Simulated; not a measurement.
**SiGeO (singlet): PBE, r2SCAN, PBE0, B3LYP, wB97M-V, B2PLYP, RPA-PBE over vertical spin and charge gaps, cc-pVDZ**

How well do these functionals follow the top wave-function level for SiGeO (singlet) over vertical spin and charge gaps?

Computed with an electronic-structure code, Gaussian basis. Level: cc-pVDZ, all electrons in the functionals, frozen cores in the correlation of double hybrids and RPA.

To be run: PBE, r2SCAN, PBE0, B3LYP, wB97M-V, B2PLYP, RPA-PBE, at charge 0, singlet; charge 0, triplet; charge 1, doublet.

11 further runs of the same task are left out: 7 for a known fault of the program, 4 set aside as unsound or not needed.

### Step 1. The system

The geometry is a PBE0/def2-TZVP stationary point (not a proven minimum). No spin-orbit coupling is included. The filled d shell of Ge may be among the frozen orbitals whatever the setting's name suggests; the logs give the count.

3 atoms, charge 0, spin multiplicity 1.

Atoms are counted from 1 here; the program's logs count them from 0.

Bond lengths: O1–Ge2 1.628 Å, Ge2–Si3 2.311 Å. Angles: O1–Ge2–Si3 180.0°.

As a file:

```xyz
3

O     0.0000    0.0000   -1.8552
Ge    0.0000    0.0000   -0.2277
Si    0.0000    0.0000    2.0829
```

No dispersion term is added; wB97M-V holds VV10 nonlocal correlation. B3LYP takes the VWN-RPA correlation.

The geometry shown and the zero of energy belong to the point charge 0, singlet. The yardstick, UCCSD(T), and other wave-function levels (R restricted, U unrestricted, valence and pair active spaces) come from earlier runs.

### Step 2. PBE, charge 0, singlet

in.yaml

```yaml
crystal:
  periodic: [false, false, false]
  atoms:
    - {symbol: O, position_ang: [0.000000, 0.000000, -1.855228]}
    - {symbol: Ge, position_ang: [0.000000, 0.000000, -0.227715]}
    - {symbol: Si, position_ang: [0.000000, 0.000000, 2.082943]}
basis:
  gaussian: {orbitals: cc-pVDZ}
magnetization: {spin_polarized: true, initial_magnetization: 0}
hamiltonian: {xc: {name: PBE}}
output: {orbitals: {seedname: orbitals}}
```

Started as:

```sh
$ dft run in.yaml --threads 1 --pin off --events-out ev --progress --plain --max-ram 2816MiB --backend cpu
```

Standard output:

```text
Functional definition: PBE
  name "PBE"
  cite "Perdew, Burke & Ernzerhof, Phys. Rev. Lett. 77, 3865 (1996) doi:10.1103/PhysRevLett.77.3865"
  parent pbe
  parameter kappa = 0.804
  parameter beta = 0.06672455060314922
  exchange = pbe_x(kappa = kappa, mu = beta*pi^2/3)
  correlation = pbe_c(beta = beta)
748 factors; their error is unknown
mean field evaluation 1: about -66414.2746 eV, gradient 4.9e1 eV
mean field evaluation 2: about -66185.6184 eV, gradient 1.4e2 eV
mean field evaluation 4: about -66360.6202 eV, gradient 8.4e1 eV
mean field evaluation 8: about -66424.2882 eV, gradient 5.4e0 eV
mean field evaluation 16: about -66424.4202 eV, gradient 1.5e0 eV
mean field evaluation 32: about -66425.0974 eV, gradient 7.1e-5 eV
mean field evaluation 64: about -66424.4074 eV, gradient 6.6e-1 eV
mean field evaluation 96: about -66425.0974 eV, gradient 1.1e-5 eV
mean field evaluation 128: about -66425.0974 eV, gradient 7.0e-5 eV
mean field -66425.09740443 eV, -2441.0773050646 hartree, gradient 7.0e-5 eV, S^2 1.006498; 9 other end points of the search recorded, 0 dependent functions left out
reference -66425.09743189 eV, -2441.0773060737 hartree; 27, 27 occupied and 32, 32 virtual orbitals, 748 factors
Total energy: -66425.09743189 eV, -2441.0773060737 hartree
```

Run time: 9 s. Hardware: 1 thread of AMD EPYC 7R13, shared host.

From the report: ⟨S²⟩ of the determinant 1.006 (pure singlet: 0.00). The determinant is far from a pure spin state, so its energy mixes those of several spin states (harmless only where they are near-degenerate, as at dissociation).

### Step 3. PBE, charge 0, triplet

Edit in.yaml of step 2 so:

```diff
@@ -8,3 +8,3 @@
   gaussian: {orbitals: cc-pVDZ}
-magnetization: {spin_polarized: true, initial_magnetization: 0}
+magnetization: {spin_polarized: true, initial_magnetization: 2}
 hamiltonian: {xc: {name: PBE}}
```

The command is unchanged.

Standard output:

```text
Functional definition: PBE
  name "PBE"
  cite "Perdew, Burke & Ernzerhof, Phys. Rev. Lett. 77, 3865 (1996) doi:10.1103/PhysRevLett.77.3865"
  parent pbe
  parameter kappa = 0.804
  parameter beta = 0.06672455060314922
  exchange = pbe_x(kappa = kappa, mu = beta*pi^2/3)
  correlation = pbe_c(beta = beta)
748 factors; their error is unknown
mean field evaluation 1: about -66415.3316 eV, gradient 4.8e1 eV
mean field evaluation 2: about -66187.8477 eV, gradient 1.4e2 eV
mean field evaluation 4: about -66363.9390 eV, gradient 8.4e1 eV
mean field evaluation 8: about -66420.3584 eV, gradient 3.0e1 eV
mean field -66425.31401082 eV, -2441.0852652027 hartree, gradient 3.0e-5 eV, S^2 2.006412; 0 other end points of the search recorded, 0 dependent functions left out
reference -66425.31403921 eV, -2441.0852662461 hartree; 28, 26 occupied and 31, 33 virtual orbitals, 748 factors
Total energy: -66425.31403921 eV, -2441.0852662461 hartree
```

Wall time 1.4 s (1 thread of AMD EPYC 7R13, shared host).

From the report: ⟨S²⟩ of the determinant 2.006 (pure triplet: 2.00).

From charge 0, singlet: -20.9 kJ/mol.

### Step 4. PBE, charge 1, doublet

Edit in.yaml of step 3 so:

```diff
@@ -8,3 +8,4 @@
   gaussian: {orbitals: cc-pVDZ}
-magnetization: {spin_polarized: true, initial_magnetization: 2}
+total_charge: 1
+magnetization: {spin_polarized: true, initial_magnetization: 1}
 hamiltonian: {xc: {name: PBE}}
```

Same command.

Standard output, cut to the lines that bear on the results:

```text
Functional definition: PBE
  name "PBE"
  cite "Perdew, Burke & Ernzerhof, Phys. Rev. Lett. 77, 3865 (1996) doi:10.1103/PhysRevLett.77.3865"
  parent pbe
[...]
748 factors; their error is unknown
[...]
mean field -66416.69398570 eV, -2440.7684851222 hartree, gradient 3.1e-5 eV, S^2 0.754391; 12 other end points of the search recorded, 0 dependent functions left out
reference -66416.69401517 eV, -2440.7684862052 hartree; 27, 26 occupied and 32, 33 virtual orbitals, 748 factors
Total energy: -66416.69401517 eV, -2440.7684862052 hartree
```

Wall time 6.5 s (1 thread of AMD EPYC 7R13, shared host).

From the report: ⟨S²⟩ of the determinant 0.754 (pure doublet: 0.75).

From charge 0, singlet: +810.8 kJ/mol.

### Step 5. r2SCAN, charge 0, singlet

in.yaml

```yaml
crystal:
  periodic: [false, false, false]
  atoms:
    - {symbol: O, position_ang: [0.000000, 0.000000, -1.855228]}
    - {symbol: Ge, position_ang: [0.000000, 0.000000, -0.227715]}
    - {symbol: Si, position_ang: [0.000000, 0.000000, 2.082943]}
basis:
  gaussian: {orbitals: cc-pVDZ}
magnetization: {spin_polarized: true, initial_magnetization: 0}
hamiltonian: {xc: {name: r2SCAN}}
output: {forces: true}
```

Launched as before.

Standard output, cut to the lines that bear on the results:

```text
Functional definition: r2SCAN
  name "r2SCAN"
  cite "Furness, Kaplan, Ning, Perdew & Sun, J. Phys. Chem. Lett. 11, 8208 (2020) doi:10.1021/acs.jpclett.0c02405"
  cite "Furness, Kaplan, Ning, Perdew & Sun, J. Phys. Chem. Lett. 11, 9248 (2020) doi:10.1021/acs.jpclett.0c03077"
  parent r2scan
[...]
748 factors; their error is unknown
[...]
mean field -66437.48395213 eV, -2441.5325022969 hartree, gradient 5.2e-5 eV, S^2 1.012545; 8 other end points of the search recorded, 0 dependent functions left out
[...]
reference -66437.48396141 eV, -2441.5325026378 hartree; 27, 27 occupied and 32, 32 virtual orbitals, 748 factors
Total energy: -66437.48396141 eV, -2441.5325026378 hartree
Atom 0 at     0.000000     0.000000    -1.855228 Å, force    -0.000000     0.000000    -0.886027 eV/Å
Atom 1 at     0.000000     0.000000    -0.227715 Å, force     0.000000    -0.000000     0.794992 eV/Å
Atom 2 at     0.000000     0.000000     2.082943 Å, force    -0.000000     0.000000     0.091035 eV/Å
Dipole moment:     0.000000    -0.000000     0.496876 e Å
```

Run time: 16 s. Hardware: 1 thread of AMD EPYC 7R13, shared host.

From the report: ⟨S²⟩ of the determinant 1.013 (pure singlet: 0.00). The determinant is far from a pure spin state, so its energy mixes those of several spin states (harmless only where they are near-degenerate, as at dissociation).

### Step 6. r2SCAN, charge 0, triplet

Edit in.yaml of step 5 so:

```diff
@@ -8,4 +8,3 @@
   gaussian: {orbitals: cc-pVDZ}
-magnetization: {spin_polarized: true, initial_magnetization: 0}
+magnetization: {spin_polarized: true, initial_magnetization: 2}
 hamiltonian: {xc: {name: r2SCAN}}
-output: {forces: true}
```

The command is unchanged.

Standard output:

```text
Functional definition: r2SCAN
  name "r2SCAN"
  cite "Furness, Kaplan, Ning, Perdew & Sun, J. Phys. Chem. Lett. 11, 8208 (2020) doi:10.1021/acs.jpclett.0c02405"
  cite "Furness, Kaplan, Ning, Perdew & Sun, J. Phys. Chem. Lett. 11, 9248 (2020) doi:10.1021/acs.jpclett.0c03077"
  parent r2scan
  parameter k0 = 0.174
  parameter k1 = 0.065
  parameter a1 = 4.9479
  exchange = r2scan_x(k0 = k0, k1 = k1, a1 = a1)
  correlation = r2scan_c
748 factors; their error is unknown
mean field evaluation 1: about -66428.6139 eV, gradient 4.5e1 eV
mean field evaluation 2: about -66211.7576 eV, gradient 1.4e2 eV
mean field evaluation 4: about -66408.9050 eV, gradient 6.7e1 eV
mean field evaluation 8: about -66437.6757 eV, gradient 7.6e-1 eV
mean field evaluation 16: about -66437.6643 eV, gradient 2.1e-3 eV
mean field -66437.66430903 eV, -2441.5391302906 hartree, gradient 4.0e-5 eV, S^2 2.015193; 0 other end points of the search recorded, 0 dependent functions left out
reference -66437.66431848 eV, -2441.5391306379 hartree; 28, 26 occupied and 31, 33 virtual orbitals, 748 factors
Total energy: -66437.66431848 eV, -2441.5391306379 hartree
```

Run time: 4.1 s. Hardware: 1 thread of AMD EPYC 7R13, shared host.

From the report: ⟨S²⟩ of the determinant 2.015 (pure triplet: 2.00).

From charge 0, singlet: -17.4 kJ/mol.

### Step 7. r2SCAN, charge 1, doublet

Edit in.yaml of step 6 so:

```diff
@@ -8,3 +8,4 @@
   gaussian: {orbitals: cc-pVDZ}
-magnetization: {spin_polarized: true, initial_magnetization: 2}
+total_charge: 1
+magnetization: {spin_polarized: true, initial_magnetization: 1}
 hamiltonian: {xc: {name: r2SCAN}}
```

Same command.

Standard output, cut to the lines that bear on the results:

```text
Functional definition: r2SCAN
  name "r2SCAN"
  cite "Furness, Kaplan, Ning, Perdew & Sun, J. Phys. Chem. Lett. 11, 8208 (2020) doi:10.1021/acs.jpclett.0c02405"
  cite "Furness, Kaplan, Ning, Perdew & Sun, J. Phys. Chem. Lett. 11, 9248 (2020) doi:10.1021/acs.jpclett.0c03077"
  parent r2scan
[...]
748 factors; their error is unknown
[...]
mean field -66428.80272026 eV, -2441.2134729098 hartree, gradient 9.7e-6 eV, S^2 0.758105; 4 other end points of the search recorded, 0 dependent functions left out
reference -66428.80273019 eV, -2441.2134732746 hartree; 27, 26 occupied and 32, 33 virtual orbitals, 748 factors
Total energy: -66428.80273019 eV, -2441.2134732746 hartree
```

It took 7 s on 1 thread of AMD EPYC 7R13, shared host.

From the report: ⟨S²⟩ of the determinant 0.758 (pure doublet: 0.75).

From charge 0, singlet: +837.6 kJ/mol.

### Step 8. PBE0, charge 0, singlet

Edit in.yaml of step 7 so:

```diff
@@ -8,4 +8,4 @@
   gaussian: {orbitals: cc-pVDZ}
-total_charge: 1
-magnetization: {spin_polarized: true, initial_magnetization: 1}
-hamiltonian: {xc: {name: r2SCAN}}
+magnetization: {spin_polarized: true, initial_magnetization: 0}
+hamiltonian: {xc: {name: PBE0}}
+output: {forces: true, orbitals: {seedname: orbitals}}
```

Launched as before.

Standard output, cut to the lines that bear on the results:

```text
Functional definition: PBE0
  name "PBE0"
  cite "Adamo & Barone, J. Chem. Phys. 110, 6158 (1999) doi:10.1063/1.478522"
  cite "Perdew, Burke & Ernzerhof, Phys. Rev. Lett. 77, 3865 (1996) doi:10.1103/PhysRevLett.77.3865"
  parent pbe
[...]
645 factors; integrals over basis functions are off by at most 6.3e-4 eV
[...]
mean field -66426.71139203 eV, -2441.1366180150 hartree, gradient 8.1e-5 eV, S^2 1.010664; 5 other end points of the search recorded, 0 dependent functions left out
[...]
reference -66426.71141272 eV, -2441.1366187754 hartree; 27, 27 occupied and 32, 32 virtual orbitals, 645 factors
Total energy: -66426.71141272 eV, -2441.1366187754 hartree
Atom 0 at     0.000000     0.000000    -1.855228 Å, force     0.000000    -0.000000    -0.467278 eV/Å
Atom 1 at     0.000000     0.000000    -0.227715 Å, force     0.000000    -0.000000     0.313540 eV/Å
Atom 2 at     0.000000     0.000000     2.082943 Å, force    -0.000000     0.000000     0.153738 eV/Å
Dipole moment:     0.000000    -0.000000     0.529493 e Å
```

Wall time 8 s (1 thread of AMD EPYC 7R13, shared host).

From the report: ⟨S²⟩ of the determinant 1.011 (pure singlet: 0.00). The determinant is far from a pure spin state, so its energy mixes those of several spin states (harmless only where they are near-degenerate, as at dissociation).

### Step 9. PBE0, charge 0, triplet

Edit in.yaml of step 8 so:

```diff
@@ -8,4 +8,4 @@
   gaussian: {orbitals: cc-pVDZ}
-magnetization: {spin_polarized: true, initial_magnetization: 0}
+magnetization: {spin_polarized: true, initial_magnetization: 2}
 hamiltonian: {xc: {name: PBE0}}
-output: {forces: true, orbitals: {seedname: orbitals}}
+output: {orbitals: {seedname: orbitals}}
```

Launched as before.

Standard output:

```text
Functional definition: PBE0
  name "PBE0"
  cite "Adamo & Barone, J. Chem. Phys. 110, 6158 (1999) doi:10.1063/1.478522"
  cite "Perdew, Burke & Ernzerhof, Phys. Rev. Lett. 77, 3865 (1996) doi:10.1103/PhysRevLett.77.3865"
  parent pbe
  parameter a = 0.25
  parameter kappa = 0.804
  parameter beta = 0.06672455060314922
  exchange = (1 - a)*pbe_x(kappa = kappa, mu = beta*pi^2/3) + a*exact_x
  correlation = pbe_c(beta = beta)
645 factors; integrals over basis functions are off by at most 6.3e-4 eV
mean field evaluation 1: about -66418.6550 eV, gradient 4.3e1 eV
mean field evaluation 2: about -66233.9148 eV, gradient 1.4e2 eV
mean field evaluation 4: about -66425.2984 eV, gradient 1.4e1 eV
mean field evaluation 8: about -66426.9104 eV, gradient 6.0e-2 eV
mean field evaluation 16: about -66426.9441 eV, gradient 4.4e-4 eV
mean field -66426.94410020 eV, -2441.1451698824 hartree, gradient 3.0e-5 eV, S^2 2.012422; 0 other end points of the search recorded, 0 dependent functions left out
reference -66426.94412160 eV, -2441.1451706688 hartree; 28, 26 occupied and 31, 33 virtual orbitals, 645 factors
Total energy: -66426.94412160 eV, -2441.1451706688 hartree
```

It took 2 s on 1 thread of AMD EPYC 7R13, shared host.

From the report: ⟨S²⟩ of the determinant 2.012 (pure triplet: 2.00).

From charge 0, singlet: -22.5 kJ/mol.

### Step 10. PBE0, charge 1, doublet

Edit in.yaml of step 9 so:

```diff
@@ -8,3 +8,4 @@
   gaussian: {orbitals: cc-pVDZ}
-magnetization: {spin_polarized: true, initial_magnetization: 2}
+total_charge: 1
+magnetization: {spin_polarized: true, initial_magnetization: 1}
 hamiltonian: {xc: {name: PBE0}}
```

Same command.

Standard output, cut to the lines that bear on the results:

```text
Functional definition: PBE0
  name "PBE0"
  cite "Adamo & Barone, J. Chem. Phys. 110, 6158 (1999) doi:10.1063/1.478522"
  cite "Perdew, Burke & Ernzerhof, Phys. Rev. Lett. 77, 3865 (1996) doi:10.1103/PhysRevLett.77.3865"
  parent pbe
[...]
641 factors; integrals over basis functions are off by at most 6.3e-4 eV
[...]
mean field -66418.16537037 eV, -2440.8225575115 hartree, gradient 3.9e-5 eV, S^2 0.757020; 4 other end points of the search recorded, 0 dependent functions left out
reference -66418.16539263 eV, -2440.8225583299 hartree; 27, 26 occupied and 32, 33 virtual orbitals, 641 factors
Total energy: -66418.16539263 eV, -2440.8225583299 hartree
```

It took 4.1 s on 1 thread of AMD EPYC 7R13, shared host.

From the report: ⟨S²⟩ of the determinant 0.757 (pure doublet: 0.75).

From charge 0, singlet: +824.6 kJ/mol.

Orbitals, density, ELF and potential are computed afterwards from the orbital file.

Frontier orbitals at PBE0/cc-pVDZ (alpha spin), with the share of their density that lies nearest to each atom:

| orbital | energy (eV) | lies on |
| --- | --- | --- |
| HOMO | -12.97 | Si3 75 %; Ge2 15 %; O1 11 % |
| LUMO | -10.87 | Si3 71 %; Ge2 20 %; O1 9 % |

ELF in a plane through or near 3 of the atoms.

Ten even steps from '0' (0.00) to '9' (0.97):
```
0000000000000000000110000000
0000000000000000012333200000
0000000000001221124666521000
0000000011112343237898852000
0000000121222444347999863100
0000012444433456568999985200
0000024776532236778889997400
0000046888621126774117998500
0000157877624644761442799610
0000158813626463752782699610
0000158713626463752772599610
0000157977624644761562799610
0000046888521226774226998500
0000024776532236778889997400
0000012444433456568999985200
0000000121222454347999863100
0000000011112343237888752000
0000000000001221124666521000
0000000000000000012333200000
0000000000000000000010000000
```
The map spans 9.4 Å across and 5.2 Å up, centred on the molecule. Atoms in the plane (x, y in Å): O1 (-1.9, 0.0), Ge2 (-0.2, 0.0), Si3 (2.1, 0.0).

On the surface of density 0.002 e/bohr³ the electrostatic potential runs from 2.39 V near O1 to 9.01 V near Si3.

The spin density lies nearest to Si3 76 %; Ge2 14 %; O1 10 %.

### Step 11. B3LYP, charge 0, singlet

Edit in.yaml of step 10 so:

```diff
@@ -8,5 +8,3 @@
   gaussian: {orbitals: cc-pVDZ}
-total_charge: 1
-magnetization: {spin_polarized: true, initial_magnetization: 1}
-hamiltonian: {xc: {name: PBE0}}
-output: {orbitals: {seedname: orbitals}}
+magnetization: {spin_polarized: true, initial_magnetization: 0}
+hamiltonian: {xc: {name: B3LYP}}
```

The command is unchanged.

Standard output, cut to the lines that bear on the results:

```text
Functional definition: B3LYP
  name "B3LYP"
  cite "Stephens, Devlin, Chabalowski & Frisch, J. Phys. Chem. 98, 11623 (1994) doi:10.1021/j100096a001"
  cite "Becke, Phys. Rev. A 38, 3098 (1988) doi:10.1103/PhysRevA.38.3098"
  cite "Lee, Yang & Parr, Phys. Rev. B 37, 785 (1988) doi:10.1103/PhysRevB.37.785"
  cite "Vosko, Wilk & Nusair, Can. J. Phys. 58, 1200 (1980) doi:10.1139/p80-159"
[...]
645 factors; integrals over basis functions are off by at most 6.3e-4 eV
[...]
mean field -66441.04095147 eV, -2441.6632196116 hartree, gradient 1.5e-5 eV, S^2 1.008285; 5 other end points of the search recorded, 0 dependent functions left out
reference -66441.04113909 eV, -2441.6632265065 hartree; 27, 27 occupied and 32, 32 virtual orbitals, 645 factors
Total energy: -66441.04113909 eV, -2441.6632265065 hartree
```

Wall time 8.5 s (1 thread of AMD EPYC 7R13, shared host).

From the report: ⟨S²⟩ of the determinant 1.008 (pure singlet: 0.00). The determinant is far from a pure spin state, so its energy mixes those of several spin states (harmless only where they are near-degenerate, as at dissociation).

### Step 12. B3LYP, charge 0, triplet

Edit in.yaml of step 11 so:

```diff
@@ -8,3 +8,3 @@
   gaussian: {orbitals: cc-pVDZ}
-magnetization: {spin_polarized: true, initial_magnetization: 0}
+magnetization: {spin_polarized: true, initial_magnetization: 2}
 hamiltonian: {xc: {name: B3LYP}}
```

Same command.

Standard output, cut to the lines that bear on the results:

```text
Functional definition: B3LYP
  name "B3LYP"
  cite "Stephens, Devlin, Chabalowski & Frisch, J. Phys. Chem. 98, 11623 (1994) doi:10.1021/j100096a001"
  cite "Becke, Phys. Rev. A 38, 3098 (1988) doi:10.1103/PhysRevA.38.3098"
  cite "Lee, Yang & Parr, Phys. Rev. B 37, 785 (1988) doi:10.1103/PhysRevB.37.785"
  cite "Vosko, Wilk & Nusair, Can. J. Phys. 58, 1200 (1980) doi:10.1139/p80-159"
[...]
645 factors; integrals over basis functions are off by at most 6.3e-4 eV
[...]
mean field -66441.21898184 eV, -2441.6697621068 hartree, gradient 1.1e-5 eV, S^2 2.010135; 0 other end points of the search recorded, 0 dependent functions left out
reference -66441.21917023 eV, -2441.6697690301 hartree; 28, 26 occupied and 31, 33 virtual orbitals, 645 factors
Total energy: -66441.21917023 eV, -2441.6697690301 hartree
```

Wall time 2.3 s (1 thread of AMD EPYC 7R13, shared host).

From the report: ⟨S²⟩ of the determinant 2.010 (pure triplet: 2.00).

From charge 0, singlet: -17.2 kJ/mol.

### Step 13. B3LYP, charge 1, doublet

Edit in.yaml of step 12 so:

```diff
@@ -8,3 +8,4 @@
   gaussian: {orbitals: cc-pVDZ}
-magnetization: {spin_polarized: true, initial_magnetization: 2}
+total_charge: 1
+magnetization: {spin_polarized: true, initial_magnetization: 1}
 hamiltonian: {xc: {name: B3LYP}}
```

The command is unchanged.

Standard output, cut to the lines that bear on the results:

```text
Functional definition: B3LYP
  name "B3LYP"
  cite "Stephens, Devlin, Chabalowski & Frisch, J. Phys. Chem. 98, 11623 (1994) doi:10.1021/j100096a001"
  cite "Becke, Phys. Rev. A 38, 3098 (1988) doi:10.1103/PhysRevA.38.3098"
  cite "Lee, Yang & Parr, Phys. Rev. B 37, 785 (1988) doi:10.1103/PhysRevB.37.785"
  cite "Vosko, Wilk & Nusair, Can. J. Phys. 58, 1200 (1980) doi:10.1139/p80-159"
[...]
641 factors; integrals over basis functions are off by at most 6.3e-4 eV
[...]
mean field -66432.59345830 eV, -2441.3527799634 hartree, gradient 1.9e-5 eV, S^2 0.755820; 5 other end points of the search recorded, 0 dependent functions left out
reference -66432.59365253 eV, -2441.3527871012 hartree; 27, 26 occupied and 32, 33 virtual orbitals, 641 factors
Total energy: -66432.59365253 eV, -2441.3527871012 hartree
```

Run time: 4.4 s. Hardware: 1 thread of AMD EPYC 7R13, shared host.

From the report: ⟨S²⟩ of the determinant 0.756 (pure doublet: 0.75).

From charge 0, singlet: +815.1 kJ/mol.

(Part 1 of 2 ends here.)
